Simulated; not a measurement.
# CH8OSi2: a spread of methods and bases, part 2 of 2

Gaussian basis; the settings change from run to run. The steps go on from the part before.

**9. wB97X-V/cc-pVTZ**

Set apart from the defaults: multiplicity 3, the search for lower states set to full.

in.yaml reads:

```yaml
crystal:
  periodic: [false, false, false]
  atoms:
    - {symbol: O, position_ang: [0.213530, 1.747095, 0.281655]}
    - {symbol: C, position_ang: [-0.383073, 0.469366, 0.033061]}
    - {symbol: Si, position_ang: [-0.159531, -0.564525, 1.597135]}
    - {symbol: Si, position_ang: [0.366289, -0.352802, -1.495724]}
    - {symbol: H, position_ang: [0.137056, 2.285791, -0.511385]}
    - {symbol: H, position_ang: [-1.470047, 0.561104, -0.126366]}
    - {symbol: H, position_ang: [1.284924, -0.761926, 1.879448]}
    - {symbol: H, position_ang: [-0.799584, -1.888303, 1.366464]}
    - {symbol: H, position_ang: [-0.806195, 0.099807, 2.757885]}
    - {symbol: H, position_ang: [0.339680, 0.643804, -2.605587]}
    - {symbol: H, position_ang: [-0.423515, -1.548601, -1.893689]}
    - {symbol: H, position_ang: [1.777466, -0.746011, -1.248895]}
basis:
  gaussian: {orbitals: cc-pVTZ}
magnetization: {spin_polarized: true, initial_magnetization: 2}
hamiltonian: {xc: {name: wB97X-V}}
scf: {lower_state_search: full}
output: {forces: true}
```

Started as:

```console
$ dft run in.yaml --threads 4 --pin off --events-out ev --progress --plain --max-ram 10444MiB
```

The log of the run, shortened:

```text
Functional definition: wB97X-V
  name "wB97X-V"
  cite "Mardirossian & Head-Gordon, Phys. Chem. Chem. Phys. 16, 9904 (2014) doi:10.1039/C3CP54374A"
  cite "Becke, J. Chem. Phys. 107, 8554 (1997) doi:10.1063/1.475007"
  cite "Vydrov & Van Voorhis, J. Chem. Phys. 133, 244103 (2010) doi:10.1063/1.3521275"
[...]
      + integral(e_c_pw_opposite_spin*poly(b97_u_opposite, cos0, cos1)) + vv10(b, c)
1379 factors; their error is unknown
338 factors; integrals over basis functions are off by at most 1.1e-5 eV
[...]
mean field -18960.78661208 eV, -696.7960559112 hartree, gradient 4.2e-5 eV, S^2 2.005952; 12 other end points of the search recorded, 0 dependent functions left out
[...]
reference -18960.78661102 eV, -696.7960558721 hartree; 26, 24 occupied and 214, 216 virtual orbitals, 1379 factors
Total energy: -18960.78661102 eV, -696.7960558721 hartree
[...]
Atom 2 at    -0.159531    -0.564525     1.597135 Å, force     0.434596    -0.105634     0.235615 eV/Å
Atom 3 at     0.366289    -0.352802    -1.495724 Å, force     0.978840     0.756680    -1.593832 eV/Å
Atom 4 at     0.137056     2.285791    -0.511385 Å, force    -0.776049     2.398641    -2.788572 eV/Å
Atom 5 at    -1.470047     0.561104    -0.126366 Å, force     0.098983     0.432288    -1.101786 eV/Å
Atom 6 at     1.284924    -0.761926     1.879448 Å, force    -0.013214    -0.069831    -0.005617 eV/Å
Atom 7 at    -0.799584    -1.888303     1.366464 Å, force    -0.118750    -0.101584     0.018466 eV/Å
Atom 8 at    -0.806195     0.099807     2.757885 Å, force    -0.088271    -0.047551     0.034823 eV/Å
Atom 9 at     0.339680     0.643804    -2.605587 Å, force    -0.028714    -0.496016    -0.244369 eV/Å
Atom 10 at    -0.423515    -1.548601    -1.893689 Å, force    -0.401331    -0.173205     0.280084 eV/Å
Atom 11 at     1.777466    -0.746011    -1.248895 Å, force    -0.122839    -0.006223     0.249753 eV/Å
Dipole moment:    -0.234779    -0.217679     0.032260 e Å
```

Run time: 100 s. Hardware: 4 threads of Intel Xeon Platinum 8488C, shared host; peak memory 1.4 GiB.

Largest force 3.759 eV/Å, dipole 1.55 D, ⟨S²⟩ 2.006.

**10. rPW86-PBE/def2-SVPD**

Options: density fitting with def2-universal-jkfit, finite nuclei, rVV10 dispersion.

in.yaml: that of step 9 with these lines changed.

```diff
@@ -16,6 +16,4 @@
 basis:
-  gaussian: {orbitals: cc-pVTZ}
-magnetization: {spin_polarized: true, initial_magnetization: 2}
-hamiltonian: {xc: {name: wB97X-V}}
-scf: {lower_state_search: full}
+  gaussian: {orbitals: def2-SVPD, fitting: {mean_field: def2-universal-jkfit}, nuclear_model: gaussian}
+hamiltonian: {xc: {name: rPW86-PBE}, dispersion: rvv10}
 output: {forces: true}
```

The command is unchanged.

The log of the run, shortened:

```text
Functional definition: rPW86-PBE+rVV10
  name "rPW86-PBE+rVV10"
  cite "Murray, Lee & Langreth, J. Chem. Theory Comput. 5, 2754 (2009) doi:10.1021/ct900365q"
  cite "Perdew, Burke & Ernzerhof, Phys. Rev. Lett. 77, 3865 (1996) doi:10.1103/PhysRevLett.77.3865"
  cite "Vydrov & Van Voorhis, J. Chem. Phys. 133, 244103 (2010) doi:10.1063/1.3521275"
  cite "Sabatini, Gorni & de Gironcoli, Phys. Rev. B 87, 041108(R) (2013) doi:10.1103/PhysRevB.87.041108"
  parent "pbe"
[...]
552 factors; integrals over basis functions are off by at most 3.4e-1 eV
[...]
mean field -18979.56732355 eV, -697.4862343275 hartree, gradient 7.8e-5 eV, S^2 0.000000; 0 other end points of the search recorded, 0 dependent functions left out
[...]
reference -18979.56745737 eV, -697.4862392454 hartree; 25, 25 occupied and 130, 130 virtual orbitals, 552 factors
Total energy: -18979.56745737 eV, -697.4862392454 hartree
[...]
Atom 2 at    -0.159531    -0.564525     1.597135 Å, force     0.005416    -0.130072     0.208854 eV/Å
Atom 3 at     0.366289    -0.352802    -1.495724 Å, force     0.085423    -0.131058    -0.205547 eV/Å
Atom 4 at     0.137056     2.285791    -0.511385 Å, force     0.000127     0.435723    -0.452233 eV/Å
Atom 5 at    -1.470047     0.561104    -0.126366 Å, force    -0.434032     0.045978    -0.057171 eV/Å
Atom 6 at     1.284924    -0.761926     1.879448 Å, force     0.242593    -0.029928     0.043398 eV/Å
Atom 7 at    -0.799584    -1.888303     1.366464 Å, force    -0.106647    -0.218138    -0.034467 eV/Å
Atom 8 at    -0.806195     0.099807     2.757885 Å, force    -0.107347     0.112010     0.190363 eV/Å
Atom 9 at     0.339680     0.643804    -2.605587 Å, force    -0.007972     0.164657    -0.183600 eV/Å
Atom 10 at    -0.423515    -1.548601    -1.893689 Å, force    -0.134304    -0.200300    -0.072700 eV/Å
Atom 11 at     1.777466    -0.746011    -1.248895 Å, force     0.237298    -0.063905     0.043445 eV/Å
Dipole moment:    -0.175368     0.028577    -0.239150 e Å
```

It took 3.2 s on 4 threads of Intel Xeon Platinum 8488C, shared host.

Largest force 0.641 eV/Å, dipole 1.43 D.

**11. All runs side by side**

```csv
level,charge,multiplicity,geometry,functions,energy (eV),time
PBE0/def2-TZVPP,0,1,shaken,258,-18945.662,3.2 s
rPW86-PBE/def2-mTZVP,0,1,relaxed,111,-18992.838,1.8 s
B97M-V/def2-SVP,0,1,scaled,104,-18985.591,3 s
r2SCAN/STO-3G,0,1,"relaxed, point charge",36,-18742.295,1.9 s
HSE06/6-31++G**,0,3,relaxed,132,-18951.811,6 s
SVWN5/cc-pVTZ-DK,1,2,relaxed,240,-18906.441,14 s
B3LYP5/cc-pVTZ,0,1,relaxed,240,-18967.035,2 s
wB97X-V/cc-pVTZ,0,3,relaxed,240,-18960.787,100 s
rPW86-PBE/def2-SVPD,0,1,relaxed,155,-18979.567,3.2 s
```

**12. Summary of results**

This closing draws on all 2 parts.

| quantity | value |
| --- | --- |
| runs | 9 |
| quickest | rPW86-PBE/def2-mTZVP, 1.8 s |
| slowest | wB97X-V/cc-pVTZ, 100 s |
| spread of total energies, same state and geometry | 25.8 eV |
| dipole, same state and geometry | 1.43 to 1.43 D |

**Reading.** Run time spans a factor of 55, from rPW86-PBE/def2-mTZVP to wB97X-V/cc-pVTZ. The jobs differ in tasks and options as well as level. At the PBE0-D4/def2-TZVP geometry and in the same state, the sound runs without point charges leave forces up to 0.64 eV/Å (rPW86-PBE/def2-SVPD), against 55.1 eV/Å where the atoms were moved.
